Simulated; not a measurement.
# TiAl: energy landscapes, part 2 of 2

The task, for TiAl: disturb the structure and relax it again and break the symmetry and see whether a relaxation comes back.

DFT PBE, scalar-relativistic, plane waves, PAW.

### 8 Relaxing from there

input.yaml reads:

```yaml
crystal:
  lattice:
    - [2.9455627778, 0.020938077, -0.0243562347]
    - [0.020938077, 2.871992415, -0.0536486607]
    - [-0.035184774, -0.0775003207, 4.2917394701]
  atoms:
    - { symbol: Ti, position: [0.0239726311, 0.1085584043, -0.0680318636] }
    - { symbol: Al, position: [0.4760273689, 0.3914415957, 0.5680318636] }
basis:
  ecutwfc: 420
kpoints:
  mp_grid: { grid: [12, 12, 8] }
hamiltonian:
  xc: pbe
scf:
  occupations: { method: gaussian, width: 0.15 }
output:
  forces: true
  stress: true
  eigenvalues: true
relax:
  adjacent_minimum: "off"
  f_tol: 0.01
  max_steps: 80
  cell: { stress_tol: 0.1 }
```

Started as:

```console
> dft run input.yaml --threads 2 --pin off --max-ram 5120MiB --backend cpu --events-out ev --progress --plain --runs-dir out
```

The log of the run:

```text
Warning: RAYON_NUM_THREADS=2 ignored (pool sized by the plan → 2); use --threads N
Engine: dft, x86_64-unknown-linux-gnu
Pseudopotentials: kind: paw
Pseudopotential: Ti, paw, valence charge 12, recommended cutoff 420 eV (normal), Ti.paw
Pseudopotential: Al, paw, valence charge 3, recommended cutoff 420 eV (normal), Al.paw
Functional definition: PBE
  parameter kappa = 0.804
  parameter beta = 0.06672455060314922
  exchange = pbe_x(kappa = kappa, mu = beta*pi^2/3)
  correlation = pbe_c(beta = beta)
Crystal: 2 atoms, lattice volume = 36.290 Å³
Basis set: ecut = 420 eV, 697 PW (Γ), exchange–correlation on 40×40×60 points (8 copies of the dense FFT grid, shifted against one another)
Bands: 12, of which v1, the nominal top of the filled ones, is band 8 counted from 1 (7 counted from 0)
Symmetry: 1 space group operations
Space group: P1 (ITA 1), of the structure as read, at distance tolerance 3.3e-5 Å
k-points: 580 of 1152 (time reversal used)
Non-local potential: Ti, projectors of the file, l = 0: 3, l = 1: 2, l = 2: 3, l = 3: 1
Non-local potential: Al, projectors of the file, l = 0: 2, l = 1: 2, l = 2: 1
PAW form: soft (Blöchl's): semilocal exchange-correlation on the pseudo side does not see the compensation charge
PAW one-centre angular grid: Ti, 590 points (default); XC on 64 Gauss nodes
PAW one-centre angular grid: Al, 110 points (default); XC on 64 Gauss nodes
Initial density: superposition of atomic densities (neutral atoms: chi_scale 0, normalization atom), corrected by the library's trained network
Initial wavefunctions: pseudopotential atomic-orbital guess
Functional: x = pbe(κ = 0.804, μ = 0.2195149727645171), c = pbe(β = 0.06672455060314922)
SCF iter   1: F=—  HF=-3036.159183 eV  |F-HF|=—  |Δ(HF+E_count)|=         —  Δρ=4.40e-3  dr2=3.66e-3  ethr=1.77e-3  ⟨swp⟩=5.0  Hψ=37478  notcnv=0
preconditioner: auto → none  [metal: Δε(μ)=0.003 eV  Ē_g=4.846 eV  σ=0.150 eV  W_gap=0.01  n_scr=6 (ndim 8)  ℏωp=16.3 eV  f_vac=0.000  D(μ)=2.38/eV (n_scr^D=28)  sad-step TF]
SCF iter   2: F=—  HF=-3036.159512 eV  |F-HF|=—  |Δ(HF+E_count)|=   3.29e-4  Δρ=2.50e-3  dr2=1.57e-3  ethr=2.44e-5  ⟨swp⟩=1.5  Hψ=12173  notcnv=0
SCF iter   3: F=—  HF=-3036.159751 eV  |F-HF|=—  |Δ(HF+E_count)|=   2.39e-4  Δρ=3.61e-4  dr2=7.29e-5  ethr=1.05e-5  ⟨swp⟩=2.0  Hψ=8760  notcnv=0
SCF iter   4: F=—  HF=-3036.159745 eV  |F-HF|=—  |Δ(HF+E_count)|=   5.86e-6  Δρ=1.19e-4  dr2=1.12e-5  ethr=4.86e-7  ⟨swp⟩=2.0  Hψ=9013  notcnv=0
SCF iter   5: F=—  HF=-3036.159743 eV  |F-HF|=—  |Δ(HF+E_count)|=   1.75e-6  Δρ=3.72e-5  dr2=8.10e-7  ethr=7.45e-8  ⟨swp⟩=2.0  Hψ=8637  notcnv=0
SCF iter   6: F=-3036.159743 eV  HF=-3036.159743 eV  |F-HF|=1.80e-9  |Δ(HF+E_count)|=   9.25e-8  Δρ=9.71e-6  dr2=3.13e-8  ethr=6.67e-10  ⟨swp⟩=5.1  Hψ=29975  notcnv=0
SCF 1 converged in 6 iterations: F = -3036.159743 eV  dr2 = 3.13e-8
relax step   1: F+E_penalty+E_count = -3036.15974291 eV  Δ(F+E_penalty+E_count) = +0.000e0 eV  max|allowed force component| = 4.453e0 eV/Å  Δτ_max = 0.0000 Å  P = +9.487 GPa  Ω = 36.290 Å³  (6 SCF iters, dr2 threshold 1.00e-7 eV, accepted)
Crystal: 2 atoms, lattice volume = 33.132 Å³
Basis set: ecut = 420 eV, 659 PW (Γ), exchange–correlation on 40×40×60 points (8 copies of the dense FFT grid, shifted against one another)
Initial density: handed on by an earlier stage of this run
Initial wavefunctions: those handed on with the density
iter 1 solved again at ethr=1.92e-3 eV; its pass at ethr=3.10e-3 eV (dr2=2.88e-1 eV) is discarded
SCF iter   1: F=—  HF=-3037.517319 eV  |F-HF|=—  |Δ(HF+E_count)|=         —  Δρ=2.40e-2  dr2=2.88e-1  ethr=1.92e-3  ⟨swp⟩=1.0  Hψ=46664  notcnv=0
preconditioner: auto → none  [metal: Δε(μ)=0.001 eV  Ē_g=5.244 eV  σ=0.150 eV  W_gap=0.00  n_scr=6 (ndim 8)  ℏωp=17.1 eV  f_vac=0.000  D(μ)=1.82/eV (n_scr^D=20)]
SCF iter   2: F=—  HF=-3037.450043 eV  |F-HF|=—  |Δ(HF+E_count)|=   6.73e-2  Δρ=8.78e-3  dr2=2.76e-2  ethr=1.92e-3  ⟨swp⟩=2.0  Hψ=11486  notcnv=0
SCF iter   3: F=—  HF=-3037.444128 eV  |F-HF|=—  |Δ(HF+E_count)|=   5.92e-3  Δρ=4.56e-3  dr2=2.71e-3  ethr=1.84e-4  ⟨swp⟩=1.9  Hψ=9286  notcnv=0  defer=1
SCF iter   4: F=—  HF=-3037.444658 eV  |F-HF|=—  |Δ(HF+E_count)|=   5.30e-4  Δρ=1.33e-3  dr2=1.80e-4  ethr=1.81e-5  ⟨swp⟩=1.5  Hψ=7756  notcnv=0  defer=1
SCF iter   5: F=—  HF=-3037.444753 eV  |F-HF|=—  |Δ(HF+E_count)|=   9.52e-5  Δρ=1.70e-4  dr2=3.30e-6  ethr=1.20e-6  ⟨swp⟩=2.3  Hψ=10685  notcnv=0  defer=1
SCF iter   6: F=-3037.444755 eV  HF=-3037.444755 eV  |F-HF|=1.80e-8  |Δ(HF+E_count)|=   1.85e-6  Δρ=2.82e-5  dr2=1.05e-7  ethr=1.33e-9  ⟨swp⟩=5.1  Hψ=31873  notcnv=0
SCF 2 converged in 6 iterations: F = -3037.444755 eV  dr2 = 1.05e-7
relax step   2: F+E_penalty+E_count = -3037.44475453 eV  Δ(F+E_penalty+E_count) = -1.285e0 eV  max|allowed force component| = 1.908e0 eV/Å  Δτ_max = 0.1927 Å  P = +4.655 GPa  Ω = 33.132 Å³  energy of the carried Pulay correction = +7.513e-4 eV  (6 SCF iters, dr2 threshold 2.00e-7 eV, accepted)
Crystal: 2 atoms, lattice volume = 31.330 Å³
Basis set: ecut = 420 eV, 621 PW (Γ), exchange–correlation on 40×40×60 points (8 copies of the dense FFT grid, shifted against one another)
iter 1 solved again at ethr=1.24e-3 eV; its pass at ethr=3.10e-3 eV (dr2=1.87e-1 eV) is discarded
SCF iter   1: F=—  HF=-3037.944874 eV  |F-HF|=—  |Δ(HF+E_count)|=         —  Δρ=2.14e-2  dr2=1.87e-1  ethr=1.24e-3  ⟨swp⟩=1.0  Hψ=47016  notcnv=0
preconditioner: auto → none  [metal: Δε(μ)=0.006 eV  Ē_g=5.477 eV  σ=0.150 eV  W_gap=0.02  n_scr=6 (ndim 8)  ℏωp=17.6 eV  f_vac=0.000  D(μ)=1.63/eV (n_scr^D=14)]
SCF iter   2: F=—  HF=-3037.903626 eV  |F-HF|=—  |Δ(HF+E_count)|=   4.12e-2  Δρ=8.70e-3  dr2=2.12e-2  ethr=1.24e-3  ⟨swp⟩=2.0  Hψ=11501  notcnv=0
SCF iter   3: F=—  HF=-3037.899673 eV  |F-HF|=—  |Δ(HF+E_count)|=   3.95e-3  Δρ=4.74e-3  dr2=2.22e-3  ethr=1.41e-4  ⟨swp⟩=2.0  Hψ=8700  notcnv=0
SCF iter   4: F=—  HF=-3037.900410 eV  |F-HF|=—  |Δ(HF+E_count)|=   7.37e-4  Δρ=1.27e-3  dr2=1.35e-4  ethr=1.48e-5  ⟨swp⟩=1.4  Hψ=8272  notcnv=0
SCF iter   5: F=—  HF=-3037.900499 eV  |F-HF|=—  |Δ(HF+E_count)|=   8.84e-5  Δρ=1.58e-4  dr2=2.05e-6  ethr=8.99e-7  ⟨swp⟩=2.4  Hψ=11083  notcnv=0
SCF iter   6: F=-3037.900500 eV  HF=-3037.900500 eV  |F-HF|=2.05e-8  |Δ(HF+E_count)|=   1.91e-6  Δρ=2.21e-5  dr2=4.67e-8  ethr=1.33e-9  ⟨swp⟩=5.9  Hψ=32955  notcnv=0
SCF 3 converged in 6 iterations: F = -3037.900500 eV  dr2 = 4.67e-8
relax step   3: F+E_penalty+E_count = -3037.90050047 eV  Δ(F+E_penalty+E_count) = -4.557e-1 eV  max|allowed force component| = 8.302e-1 eV/Å  Δτ_max = 0.1878 Å  P = +5.387 GPa  Ω = 31.330 Å³  energy of the carried Pulay correction = +1.212e-3 eV  (6 SCF iters, dr2 threshold 2.00e-7 eV, accepted)
Crystal: 2 atoms, lattice volume = 32.563 Å³
Basis set: ecut = 420 eV, 655 PW (Γ), exchange–correlation on 40×40×60 points (8 copies of the dense FFT grid, shifted against one another)
iter 1 solved again at ethr=7.57e-4 eV; its pass at ethr=3.10e-3 eV (dr2=1.14e-1 eV) is discarded
SCF iter   1: F=—  HF=-3038.024695 eV  |F-HF|=—  |Δ(HF+E_count)|=         —  Δρ=1.18e-2  dr2=1.14e-1  ethr=7.57e-4  ⟨swp⟩=1.0  Hψ=47628  notcnv=0
preconditioner: auto → none  [metal: Δε(μ)=0.009 eV  Ē_g=5.271 eV  σ=0.150 eV  W_gap=0.03  n_scr=6 (ndim 8)  ℏωp=17.2 eV  f_vac=0.000  D(μ)=1.71/eV (n_scr^D=14)]
SCF iter   2: F=—  HF=-3037.994984 eV  |F-HF|=—  |Δ(HF+E_count)|=   2.97e-2  Δρ=4.44e-3  dr2=1.18e-2  ethr=7.57e-4  ⟨swp⟩=2.0  Hψ=11536  notcnv=0
SCF iter   3: F=—  HF=-3037.991573 eV  |F-HF|=—  |Δ(HF+E_count)|=   3.41e-3  Δρ=1.89e-3  dr2=5.20e-4  ethr=7.88e-5  ⟨swp⟩=2.0  Hψ=8772  notcnv=0
SCF iter   4: F=—  HF=-3037.991618 eV  |F-HF|=—  |Δ(HF+E_count)|=   4.50e-5  Δρ=4.58e-4  dr2=2.38e-5  ethr=3.47e-6  ⟨swp⟩=1.6  Hψ=8351  notcnv=0
SCF iter   5: F=—  HF=-3037.991661 eV  |F-HF|=—  |Δ(HF+E_count)|=   4.27e-5  Δρ=4.78e-5  dr2=2.29e-7  ethr=1.58e-7  ⟨swp⟩=2.0  Hψ=10772  notcnv=0
SCF iter   6: F=-3037.991661 eV  HF=-3037.991661 eV  |F-HF|=8.79e-10  |Δ(HF+E_count)|=   1.72e-7  Δρ=7.36e-6  dr2=6.46e-9  ethr=1.33e-9  ⟨swp⟩=5.0  Hψ=31395  notcnv=0
SCF 4 converged in 6 iterations: F = -3037.991661 eV  dr2 = 6.46e-9
relax step   4: F+E_penalty+E_count = -3037.99166122 eV  Δ(F+E_penalty+E_count) = -9.116e-2 eV  max|allowed force component| = 1.348e-2 eV/Å  Δτ_max = 0.0730 Å  P = -0.306 GPa  Ω = 32.563 Å³  energy of the carried Pulay correction = +8.942e-4 eV  (6 SCF iters, dr2 threshold 2.00e-7 eV, accepted)
Crystal: 2 atoms, lattice volume = 32.524 Å³
Basis set: ecut = 420 eV, 651 PW (Γ), exchange–correlation on 40×40×60 points (8 copies of the dense FFT grid, shifted against one another)
iter 1 solved again at ethr=3.79e-7 eV; its pass at ethr=3.10e-3 eV (dr2=5.68e-5 eV) is discarded
SCF iter   1: F=—  HF=-3037.992480 eV  |F-HF|=—  |Δ(HF+E_count)|=         —  Δρ=4.78e-4  dr2=6.05e-5  ethr=3.79e-7  ⟨swp⟩=2.0  Hψ=45916  notcnv=0
preconditioner: auto → none  [metal: Δε(μ)=0.022 eV  Ē_g=5.277 eV  σ=0.150 eV  W_gap=0.08  n_scr=6 (ndim 8)  ℏωp=17.2 eV  f_vac=0.000  D(μ)=1.68/eV (n_scr^D=14)]
SCF iter   2: F=—  HF=-3037.992503 eV  |F-HF|=—  |Δ(HF+E_count)|=   2.22e-5  Δρ=1.94e-4  dr2=7.46e-6  ethr=3.79e-7  ⟨swp⟩=2.1  Hψ=8852  notcnv=0
SCF iter   3: F=—  HF=-3037.992503 eV  |F-HF|=—  |Δ(HF+E_count)|=   7.17e-7  Δρ=7.49e-5  dr2=1.34e-6  ethr=4.98e-8  ⟨swp⟩=2.3  Hψ=8789  notcnv=0
iter 4 did not close the SCF: its close was put off for the readings that it lacked (scf_convergence_deferred on its scf_iter line)
SCF iter   4: F=-3037.992503 eV  HF=-3037.992503 eV  |F-HF|=5.46e-8  |Δ(HF+E_count)|=   8.67e-8  Δρ=2.03e-5  dr2=1.30e-7  ethr=8.91e-9  ⟨swp⟩=2.0  Hψ=8825  notcnv=0
iter 5 did not close the SCF: its close was put off for the readings that it lacked (scf_convergence_deferred on its scf_iter line)
SCF iter   5: F=-3037.992503 eV  HF=-3037.992503 eV  |F-HF|=1.41e-10  |Δ(HF+E_count)|=   6.17e-9  Δρ=4.60e-6  dr2=3.72e-9  ethr=8.65e-10  ⟨swp⟩=2.1  Hψ=9019  notcnv=0
SCF iter   6: F=-3037.992503 eV  HF=-3037.992503 eV  |F-HF|=3.64e-12  |Δ(HF+E_count)|=  8.52e-10  Δρ=4.50e-7  dr2=2.97e-11  ethr=2.48e-11  ⟨swp⟩=1.3  Hψ=19789  notcnv=0
SCF 5 converged in 6 iterations: F = -3037.992503 eV  dr2 = 2.97e-11
relax step   5: F+E_penalty+E_count = -3037.99250334 eV  Δ(F+E_penalty+E_count) = -8.421e-4 eV  max|allowed force component| = 5.113e-3 eV/Å  Δτ_max = 0.0011 Å  P = -0.166 GPa  Ω = 32.524 Å³  energy of the carried Pulay correction = +9.040e-4 eV  (6 SCF iters, dr2 threshold 2.00e-7 eV, accepted)
Crystal: 2 atoms, lattice volume = 32.475 Å³
Basis set: ecut = 420 eV, 649 PW (Γ), exchange–correlation on 40×40×60 points (8 copies of the dense FFT grid, shifted against one another)
iter 1 solved again at ethr=6.66e-8 eV; its pass at ethr=3.10e-3 eV (dr2=9.99e-6 eV) is discarded
SCF iter   1: F=—  HF=-3037.992562 eV  |F-HF|=—  |Δ(HF+E_count)|=         —  Δρ=1.91e-4  dr2=1.13e-5  ethr=6.66e-8  ⟨swp⟩=2.0  Hψ=43443  notcnv=0
preconditioner: auto → none  [metal: Δε(μ)=0.031 eV  Ē_g=5.283 eV  σ=0.150 eV  W_gap=0.12  n_scr=6 (ndim 8)  ℏωp=17.2 eV  f_vac=0.000  D(μ)=1.68/eV (n_scr^D=14)]
SCF iter   2: F=—  HF=-3037.992593 eV  |F-HF|=—  |Δ(HF+E_count)|=   3.07e-5  Δρ=7.99e-5  dr2=1.28e-6  ethr=6.66e-8  ⟨swp⟩=2.1  Hψ=8834  notcnv=0
SCF iter   3: F=—  HF=-3037.992593 eV  |F-HF|=—  |Δ(HF+E_count)|=   1.42e-7  Δρ=3.59e-5  dr2=2.47e-7  ethr=8.52e-9  ⟨swp⟩=2.1  Hψ=8889  notcnv=0
iter 4 did not close the SCF: its close was put off for the readings that it lacked (scf_convergence_deferred on its scf_iter line)
SCF iter   4: F=-3037.992593 eV  HF=-3037.992593 eV  |F-HF|=1.09e-9  |Δ(HF+E_count)|=   1.39e-8  Δρ=8.51e-6  dr2=1.07e-8  ethr=1.64e-9  ⟨swp⟩=2.2  Hψ=9140  notcnv=0
iter 5 did not close the SCF: its close was put off for the readings that it lacked (scf_convergence_deferred on its scf_iter line)
SCF iter   5: F=-3037.992593 eV  HF=-3037.992593 eV  |F-HF|=5.28e-11  |Δ(HF+E_count)|=   1.38e-9  Δρ=1.50e-6  dr2=3.03e-10  ethr=7.16e-11  ⟨swp⟩=2.5  Hψ=10301  notcnv=0
SCF iter   6: F=-3037.992593 eV  HF=-3037.992593 eV  |F-HF|=1.82e-12  |Δ(HF+E_count)|=  9.09e-11  Δρ=2.50e-7  dr2=7.92e-12  ethr=2.02e-12  ⟨swp⟩=1.0  Hψ=19668  notcnv=0
SCF 6 converged in 6 iterations: F = -3037.992593 eV  dr2 = 7.92e-12
relax step   6: F+E_penalty+E_count = -3037.99259283 eV  Δ(F+E_penalty+E_count) = -8.950e-5 eV  max|allowed force component| = 3.268e-4 eV/Å  Δτ_max = 0.0007 Å  P = +0.003 GPa  Ω = 32.475 Å³  energy of the carried Pulay correction = +9.163e-4 eV  (6 SCF iters, dr2 threshold 2.00e-7 eV, accepted)
Initial wavefunctions: pseudopotential atomic-orbital guess (no wavefunctions were taken with the density)
iter 1 solved again at ethr=8.82e-9 eV; its pass at ethr=3.10e-3 eV (dr2=1.32e-6 eV) is discarded
SCF iter   1: F=—  HF=-3037.991835 eV  |F-HF|=—  |Δ(HF+E_count)|=         —  Δρ=1.25e-4  dr2=6.06e-7  ethr=8.82e-9  ⟨swp⟩=2.9  Hψ=55071  notcnv=0
SCF iter   2: F=—  HF=-3037.991870 eV  |F-HF|=—  |Δ(HF+E_count)|=   3.51e-5  Δρ=6.12e-5  dr2=1.45e-7  ethr=4.04e-9  ⟨swp⟩=2.1  Hψ=10579  notcnv=0
SCF iter   3: F=—  HF=-3037.991871 eV  |F-HF|=—  |Δ(HF+E_count)|=   4.78e-7  Δρ=6.08e-6  dr2=3.12e-9  ethr=9.69e-10  ⟨swp⟩=2.0  Hψ=10650  notcnv=0
SCF iter   4: F=—  HF=-3037.991871 eV  |F-HF|=—  |Δ(HF+E_count)|=   5.14e-9  Δρ=1.30e-6  dr2=2.37e-10  ethr=2.08e-11  ⟨swp⟩=2.0  Hψ=10752  notcnv=0
iter 5 did not close the SCF: its close was put off for the readings that it lacked (scf_convergence_deferred on its scf_iter line)
SCF iter   5: F=-3037.991871 eV  HF=-3037.991871 eV  |F-HF|=2.27e-11  |Δ(HF+E_count)|=  2.18e-10  Δρ=2.96e-7  dr2=3.54e-11  ethr=1.58e-12  ⟨swp⟩=2.6  Hψ=10982  notcnv=0
SCF iter   6: F=-3037.991871 eV  HF=-3037.991871 eV  |F-HF|=9.09e-13  |Δ(HF+E_count)|=  1.00e-11  Δρ=2.44e-8  dr2=9.20e-14  ethr=1.00e-12  ⟨swp⟩=2.5  Hψ=20983  notcnv=0
SCF 7 converged in 6 iterations: F = -3037.991871 eV  dr2 = 9.20e-14
relax step   7: F+E_penalty+E_count = -3037.99187070 eV  Δ(F+E_penalty+E_count) = +7.221e-4 eV  max|allowed force component| = 3.261e-4 eV/Å  Δτ_max = 0.0000 Å  P = -0.011 GPa  Ω = 32.475 Å³  stress off target by 2.27e-2 GPa  SCF on the basis re-selected at this cell (its energy is not comparable with the rows above)  (6 SCF iters)
basis re-selected at this cell: Δ(F+E_penalty+E_count) = +7.221e-4 eV, ΔP = -0.014 GPa vs the last step (what re-selecting the basis moved, of the pressure what is left beyond the Pulay correction that the steps carried, after the strain that the cell walked since its last selection, with what the two solves' SCF thresholds leave and, on support functions, any second-order correction that the steps lacked; it is no measure of the basis error at this ecutwfc). This SCF's stress stands 2.27e-2 GPa from its target on what of the cell is left free (relax.cell.stress_tol is 1.00e-1 GPa) and its largest allowed force component is 3.26e-4 eV/Å (relax.f_tol is 1.00e-2 eV/Å): within both
SCF converged after 6 iterations
Free energy (F): -3037.991871 eV
Harris-Foulkes:  -3037.991871 eV  (|F-HF|=9.09e-13)
Internal energy: -3037.972967 eV  (E = F + TS)
E sigma→0 (E₀):  -3037.982419 eV
Entropy (-TS):   -0.018904 eV (-9.452 meV/atom)
Fermi energy:    10.959728 eV
--- Per-component energies (eV) ---
  E_band       = -165.011995
  E_kinetic    = 296.409752
  E_local      = -1076.591725  (includes V_loc(G=0)·N_el)
  E_nonlocal   = 19.092380
  E_hartree    = 461.461440
  E_xc         = -137.732744
  E_vxc        = -151.604644  (∫ρ·V_xc dr)
  E_paw        = -1515.529738  (= ΣΔE_a)
  E_vpaw       = -175.240767  (= ΣTr[D̂ρ^β])
  E_aug_tail   = 0.000127  (compensation charges beyond the density's cutoff)
  E_ewald      = -1085.082460
  E_smearing   = -0.018904  (= −TS)
  E_closure    = 0.000000  (closes the sum)
  Σ components = -3037.991871   (vs F -3037.991871, Δ=0.00e0)
--- Forces (eV/Å), atoms counted from 1 ---
  atom   1  Ti    -0.00005677     0.00032614     0.00017999
  atom   2  Al     0.00005677    -0.00032614    -0.00017997
  max |Σ_I F_I| component: 2.49e-8 eV/Å
--- Stress (GPa, compression-positive) ---
       -0.006143       0.010384       0.003931
        0.010384      -0.014550       0.006383
        0.003931       0.006383      -0.012277
  P = ⅓ Tr σ = -0.0110 GPa (-0.110 kbar)
--- Band table (eV; the first three rows and the last of 580) ---
  k-point 0: bands = ["-45.6440", "-22.0433", "-21.6113", "-21.6111", "1.9419", "9.1066", "10.1155", "10.6268", "13.1122", "13.1131", "14.2494", "17.1487"]
  k-point 1: bands = ["-45.6439", "-22.0458", "-21.6112", "-21.6110", "2.0848", "8.4970", "10.1394", "10.9158", "13.0547", "13.0557", "14.2514", "17.6176"]
  k-point 2: bands = ["-45.6437", "-22.0519", "-21.6110", "-21.6108", "2.4915", "7.3570", "10.1985", "11.2871", "12.9242", "12.9253", "14.2563", "18.7411"]
  k-point 579: bands = ["-45.5306", "-22.0142", "-22.0140", "-21.9441", "8.4535", "8.7034", "8.7056", "12.7131", "13.0934", "13.6722", "15.1121", "15.1163"]
--- Relaxed structure (6 steps of the walk, 6 accepted, 1 SCFs on fresh bases) ---
  F+E_penalty+E_count = -3037.99187070 eV   max|allowed force component| = 3.261e-4 eV/Å   (the final SCF, on the basis selected at the relaxed cell)
  cell:  # Å, volume = 32.4753 Å³
    - [2.82653105736182, -0.0003373326566790809, 1.1598087277728264e-7]
    - [-0.000329760568240247, 2.826696491152168, 3.926976359218404e-5]
    - [-0.00014239276472034768, -0.00028742990058806817, 4.064617190255318]
  atoms:
    - { symbol: Ti, position: [2.2757329479628006e-6, -1.3033576374857461e-5, -3.778409921623664e-6] }
    - { symbol: Al, position: [0.49999772426705213, 0.5000130335763747, 0.5000037784099217] }
```

It took 2.6 min on 2 threads of Intel Xeon at 2.50GHz (Skylake/Cascade Lake), shared host; peak memory 0.68 GiB.

Relaxation path:

| step | energy from step 1 (eV/cell) | largest force component (eV/Å) | pressure (GPa) | volume (Å³) |
| --- | --- | --- | --- | --- |
| 1 | 0.0000 | 4.4527 | 9.49 | 36.29 |
| 2 | -1.2850 | 1.9077 | 4.66 | 33.13 |
| 3 | -1.7408 | 0.8302 | 5.39 | 31.33 |
| 4 | -1.8319 | 0.0135 | -0.31 | 32.56 |
| 5 | -1.8328 | 0.0051 | -0.17 | 32.52 |
| 6 | -1.8328 | 0.0003 | 0.00 | 32.48 |
| 7 | -1.8321 | 0.0003 | -0.01 | 32.48 |

Step 1 is the start. Step 7 repeats the geometry before it on a plane-wave basis chosen anew for that cell, so its energy need not be comparable with the rows above.

|  | before | after | change |
| --- | --- | --- | --- |
| a (Å) | 2.946 | 2.827 | -4.0 % |
| b (Å) | 2.873 | 2.827 | -1.6 % |
| c (Å) | 4.293 | 4.065 | -5.3 % |
| α (°) | 92.11 | 90.00 | -2.3 % |
| β (°) | 90.95 | 90.00 | -1.0 % |
| γ (°) | 89.17 | 90.01 | +1.0 % |
| volume (Å³/atom) | 18.15 | 16.24 | -10.5 % |
| shortest distance (Å) | 2.251 | 2.827 | +25.6 % |
| space group (0.01 Å) | P1 | P4/mmm | changed |

### 9 Results

The summary covers parts 1 to 2. Changes of volume or cell count from the first structure of part 1.

| quantity | value |
| --- | --- |
| cost of the disturbance (symmetry broken, then relaxed, step 3) | 96.1 meV/atom |
| end of the relaxation, from the reference (symmetry broken, then relaxed, step 3) | -0.1 meV/atom |
| final space group (symmetry broken, then relaxed, step 3) | P4/mmm (tolerance 0.05 Å; reference P4/mmm) |
| volume change (symmetry broken, then relaxed, step 3) | +0.04 % |
| cost of the disturbance (test of stability by relaxation, step 6) | 916.0 meV/atom |
| end of the relaxation, from the reference (test of stability by relaxation, step 6) | -0.1 meV/atom |
| final space group (test of stability by relaxation, step 6) | P4/mmm (tolerance 0.05 Å; reference P4/mmm) |
| volume change (test of stability by relaxation, step 6) | +0.02 % |

What this shows: Symmetry broken, then relaxed, step 3: the relaxation returns to the undisturbed structure, within 1.5 meV/atom: a sign of a true local minimum against this disturbance. Test of stability by relaxation, step 6: it comes back to the reference (within 1.5 meV/atom), so the structure resists this disturbance.
